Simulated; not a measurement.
# C: stress in a strained cell

Aim: deform C (equal xx and yy strain of -3 %) and compute stress, forces and field gradients with LAPW, PAW and all-electron datasets made for the crystal.

Program: an electronic-structure code. Level of theory: DFT PBEsol, scalar-relativistic. These are calculated values, not measurements.

## (1) The starting structure

The structure is trigonal, space group R-3m (No. 166). The conventional cell has a = 2.460 Å, b = 2.460 Å, c = 33.450 Å, α = 90.00°, β = 90.00°, γ = 120.00°. Around C (site symmetry 3m) lie 3 C at 1.42 Å.

Coordinates:

```
C
1.0
     1.23000    0.71014   11.15000
    -1.23000    0.71014   11.15000
     0.00000   -1.42028   11.15000
C
4
Direct
  0.05000 0.05000 0.05000
  0.95000 0.95000 0.95000
  0.28300 0.28300 0.28300
  0.71700 0.71700 0.71700
```

Atoms are numbered in the order of the input: C1, C2, C3, C4.

## (2) The deformed structure

Space group R-3m before, R-3m after.

## (3) LAPW, all electrons

File input.yaml:

```yaml
crystal:
  lattice:
    - [1.1930994764, 0.6888363038, 11.15]
    - [-1.1930994764, 0.6888363038, 11.15]
    - [0.0, -1.3776726077, 11.15]
  atoms:
    - { symbol: C, position: [0.05, 0.05, 0.05] }
    - { symbol: C, position: [0.95, 0.95, 0.95] }
    - { symbol: C, position: [0.283, 0.283, 0.283] }
    - { symbol: C, position: [0.717, 0.717, 0.717] }
kpoints:
  mp_grid: { grid: [15, 15, 15] }
  band_path:
    path:
      - [0.0, 0.0, 0.0]
      - [0.5, 0.5, 0.5]
      - [0.8307889001, 0.1692110999, 0.5]
      - [0.5, -0.1692110999, 0.1692110999]
      - [0.5, 0.0, 0.0]
      - [0.0, 0.0, 0.0]
      - [0.33460555, -0.33460555, 0.0]
      - [0.66539445, 0.0, 0.33460555]
      - [0.5, 0.0, 0.5]
    npoints: 5
scf:
  occupations: { method: fermi_dirac, width: 0.08 }
hamiltonian:
  xc: pbesol
  pseudopotentials: { kind: all_electron, lapw: { basis_error: 0.001 } }
output:
  forces: true
  stress: true
  eigenvalues: true
```

Started as:

```bash
> dft run input.yaml --threads 1 --pin off --max-ram 6144MiB --backend cpu --events-out ev --progress --plain --runs-dir out
```

What it wrote (excerpt; [...] marks lines left out):

```text
LAPW: plane waves up to 12.119 Å⁻¹, error target 1.0e-3 eV per atom; small_component_spin mean_spin; C in spheres of 0.689 Å, 6 of its electrons in bands, Dirac shells []
[...]
Pseudopotentials: kind: all_electron
Pseudopotential: C, LAPW, valence charge 6, Koelling and Harmon's equation, gaussian nucleus
Functional definition: PBEsol
[...]
Crystal: 4 atoms, lattice volume = 54.982 Å³
Basis set: ecut = 559.5363539165954 eV, 1651 PW (Γ), FFT grids on a1−a3, a2−a3, a3, exchange–correlation at level 2
Bands: 16, of which v1, the nominal top of the filled ones, is band 12 counted from 1 (11 counted from 0)
Symmetry: 12 space group operations
Space group: R-3m (ITA 166), of the structure as read, at distance tolerance 3.8e-5 Å
k-points: 344 of 3375
[...]
SCF iter   1: F=—  HF=-4133.513709 eV  |F-HF|=—  |Δ(HF+E_count)|=         —  Δρ=1.15e-1  dr2=6.61e0  ethr=2.73e-2  ⟨swp⟩=2.2  Hψ=37369  notcnv=0
[...]
the basis was enlarged: its passes take 10.2 MiB over the memory plan, 1 of 1 planned eigensolver slots
[...]
SCF iter   7: F=-4130.211156 eV  HF=-4130.211156 eV  |F-HF|=3.59e-8  |Δ(HF+E_count)|=   1.54e-6  Δρ=1.80e-5  dr2=8.16e-8  ethr=2.19e-8  ⟨swp⟩=3.0  Hψ=13677  notcnv=0
[...]
NSCF: frozen V_eff on 41 k-points
SCF converged after 7 iterations
Free energy (F): -4130.211156 eV
[...]
E sigma→0 (E₀):  -4130.210063 eV
Entropy (-TS):   -0.002187 eV (-0.547 meV/atom)
Fermi energy:    3.130967 eV
[...]
--- Forces (eV/Å), atoms counted from 1 ---
  atom   1  C      0.00000000    -0.00000000     0.19031841
  atom   2  C      0.00000000     0.00000000    -0.19031841
  atom   3  C      0.00000000    -0.00000000     0.15554832
  atom   4  C      0.00000000     0.00000000    -0.15554832
[...]
--- Stress (GPa, compression-positive) ---
       25.808501      -0.000000       0.000000
       -0.000000      25.808501       0.000000
        0.000000       0.000000       0.327522
  P = ⅓ Tr σ = 17.3148 GPa (173.148 kbar)
--- Band table (eV; the first three rows and the last of 344) ---
  k-point 0: bands = ["-260.9920", "-260.9920", "-260.9484", "-260.9484", "-17.2093", "-17.0618", "-5.6667", "-4.7012", "0.1861", "0.1861", "0.1940", "0.1940", "6.0343", "7.9335", "8.9134", "12.0894"]
[...]
```

Run time: 4 min. Hardware: 1 thread of Arm Neoverse V1, shared host; peak memory 1.6 GiB.

Read from it: pressure 17.31 GPa; no gap; largest force 0.190 eV/Å.

## (4) PAW on the default files

File input.yaml:

```yaml
crystal:
  lattice:
    - [1.1930994764, 0.6888363038, 11.15]
    - [-1.1930994764, 0.6888363038, 11.15]
    - [0.0, -1.3776726077, 11.15]
  atoms:
    - { symbol: C, position: [0.05, 0.05, 0.05] }
    - { symbol: C, position: [0.95, 0.95, 0.95] }
    - { symbol: C, position: [0.283, 0.283, 0.283] }
    - { symbol: C, position: [0.717, 0.717, 0.717] }
kpoints:
  mp_grid: { grid: [15, 15, 15] }
scf:
  occupations: { method: fermi_dirac, width: 0.08 }
hamiltonian:
  xc: pbesol
  pseudopotentials: { kind: paw }
output:
  forces: true
  stress: true
  eigenvalues: true
  efg: { contact_densities: true }
```

Started as:

```bash
> dft run input.yaml --threads 1 --pin off --max-ram 6144MiB --backend cpu --events-out ev --progress --plain --runs-dir out
```

What it wrote (excerpt; [...] marks lines left out):

```text
[...]
Pseudopotentials: kind: paw
Pseudopotential: C, paw, valence charge 4, recommended cutoff 420 eV (normal)
[... 1 set-up line as earlier in the session ...]
[...]
Crystal: 4 atoms, lattice volume = 54.982 Å³
Basis set: ecut = 420 eV, 1033 PW (Γ), FFT grids on a1−a3, a2−a3, a3, exchange–correlation on 32×32×160 points (8 copies of the dense FFT grid, shifted against one another)
Bands: 12, of which v1, the nominal top of the filled ones, is band 8 counted from 1 (7 counted from 0)
[... 2 set-up lines as earlier in the session ...]
k-points: 344 of 3375
[...]
SCF iter   1: F=—  HF=-986.484168 eV  |F-HF|=—  |Δ(HF+E_count)|=         —  Δρ=3.19e-3  dr2=4.62e-3  ethr=1.77e-3  ⟨swp⟩=5.8  Hψ=25983  notcnv=0
[...]
       -0.000000      25.883931       0.000000
        0.000000       0.000000       0.320784
  P = ⅓ Tr σ = 17.3629 GPa (173.629 kbar)
--- PAW observables at the nuclei: V_zz in 10²¹ V/m², potentials from the cell's mean, atoms counted from 1 ---
  atom   1  C  V_zz =    +2.887678   η = 0.0000   by run symmetry: allowed
            electrostatic potential = -409.171234 V   contact ρ = 860.195110 e/Å³
  atom   2  C  V_zz =    +2.887678   η = 0.0000   by run symmetry: allowed
            electrostatic potential = -409.171234 V   contact ρ = 860.195110 e/Å³
  atom   3  C  V_zz =    +2.810106   η = 0.0000   by run symmetry: allowed
            electrostatic potential = -409.188062 V   contact ρ = 860.171610 e/Å³
  atom   4  C  V_zz =    +2.810106   η = 0.0000   by run symmetry: allowed
            electrostatic potential = -409.188062 V   contact ρ = 860.171610 e/Å³
--- Band table (eV; the first three rows and the last of 344) ---
  k-point 0: bands = ["-17.3415", "-17.1939", "-5.8028", "-4.8376", "0.0628", "0.0628", "0.0706", "0.0706", "5.9053", "7.8012", "8.7845", "11.9771"]
[...]
```

Run time: 14 s. Hardware: 1 thread of Arm Neoverse V1, shared host; peak memory 0.46 GiB.

This run gives: pressure 17.36 GPa; no gap; largest force 0.190 eV/Å; Vzz C1 2.89 (η = 0.00), C3 2.81 (η = 0.00) (10²¹ V/m²).

## (5) Datasets made for this crystal

input.yaml: that of step 4 with these lines changed.

```diff
@@ -16,3 +16,3 @@
   xc: pbesol
-  pseudopotentials: { kind: paw }
+  pseudopotentials: { kind: all_electron, datasets: crystal }
 output:
```

Started as:

```bash
> dft run input.yaml --threads 1 --pin off --max-ram 6144MiB --backend cpu --events-out ev --progress --plain --runs-dir out
```

What it wrote (excerpt; [...] marks lines left out):

```text
[...]
band count auto-derived: 15 (N_el = 16.0; filled up to band 8; 12 by the electrons, moments and atoms)
[...]
[... 1 set-up line as earlier in the session ...]
Pseudopotential: C, paw, valence charge 4, recommended cutoff 640 eV (normal), Koelling and Harmon's equation, gaussian nucleus
[... 1 set-up line as earlier in the session ...]
[...]
Crystal: 4 atoms, lattice volume = 54.982 Å³
Basis set: ecut = 640 eV, 1989 PW (Γ), FFT grids on a1−a3, a2−a3, a3, exchange–correlation on 40×40×192 points (8 copies of the dense FFT grid, shifted against one another)
Bands: 15, of which v1, the nominal top of the filled ones, is band 8 counted from 1 (7 counted from 0)
[... 2 set-up lines as earlier in the session ...]
k-points: 344 of 3375
[...]
        0.000000       0.000000       0.330732
  P = ⅓ Tr σ = 17.3135 GPa (173.135 kbar)
--- PAW observables at the nuclei: V_zz in 10²¹ V/m², potentials from the cell's mean, atoms counted from 1 ---
  atom   1  C  V_zz =    +3.117903   η = 0.0000   by run symmetry: allowed
            electrostatic potential = -408.289183 V   contact ρ = 860.328643 e/Å³
  atom   2  C  V_zz =    +3.117903   η = 0.0000   by run symmetry: allowed
            electrostatic potential = -408.289183 V   contact ρ = 860.328643 e/Å³
  atom   3  C  V_zz =    +3.039791   η = 0.0000   by run symmetry: allowed
            electrostatic potential = -408.305000 V   contact ρ = 860.304688 e/Å³
  atom   4  C  V_zz =    +3.039791   η = 0.0000   by run symmetry: allowed
            electrostatic potential = -408.305000 V   contact ρ = 860.304688 e/Å³
--- Band table (eV; the first three rows and the last of 344) ---
  k-point 0: bands = ["-17.2095", "-17.0620", "-5.6670", "-4.7015", "0.1856", "0.1856", "0.1935", "0.1935", "6.0341", "7.9336", "8.9129", "12.0889", "12.0889"]
[...]
```

Run time: 91 s. Hardware: 1 thread of Arm Neoverse V1, shared host; peak memory 1.8 GiB.

In short: pressure 17.31 GPa; no gap; largest force 0.190 eV/Å; Vzz C1 3.12 (η = 0.00), C3 3.04 (η = 0.00) (10²¹ V/m²).

## (6) Stress and forces compared

Stress (GPa, compression positive):

```csv
method,xx,yy,zz,yz,xz,xy
LAPW,25.81,25.81,0.33,0.00,0.00,0.00
PAW,25.88,25.88,0.32,0.00,0.00,0.00
crystal datasets,25.80,25.80,0.33,0.00,0.00,0.00
```

Forces (eV/Å):

```csv
atom,LAPW x,LAPW y,LAPW z,PAW x,PAW y,PAW z,crystal datasets x,crystal datasets y,crystal datasets z
C1,0.000,0.000,0.190,0.000,0.000,0.190,0.000,0.000,0.190
C2,0.000,0.000,-0.190,0.000,0.000,-0.190,0.000,0.000,-0.190
C3,0.000,0.000,0.156,0.000,0.000,0.156,0.000,0.000,0.155
C4,0.000,0.000,-0.156,0.000,0.000,-0.156,0.000,0.000,-0.155
```

```
          method  pressure (GPa)  largest force (eV/Å)  Vzz C1 (10²¹ V/m²)  Vzz C3 (10²¹ V/m²)  SCF cycles, all passes
            LAPW           17.31                 0.190                   –                   –                       7
             PAW           17.36                 0.190                2.89                2.81                       6
crystal datasets           17.31                 0.190                3.12                3.04                       9
```

## (7) Outcome

| quantity | value |
| --- | --- |
| pressure | LAPW 17.31, PAW 17.36, crystal datasets 17.31 GPa |
| largest shear or deviatoric stress (LAPW) | 16.99 GPa |

What this shows: The largest part of the stress beyond the pressure is 16.99 GPa in size, in the zz component; the atoms are carried along and not relaxed. No run of the undeformed cell stands beside it, so the pressure holds what the given cell had before the change. PAW: stress within 0.08 GPa of LAPW, forces within 1 meV/Å. Crystal datasets: stress within 0.01 GPa of LAPW, forces within 1 meV/Å.
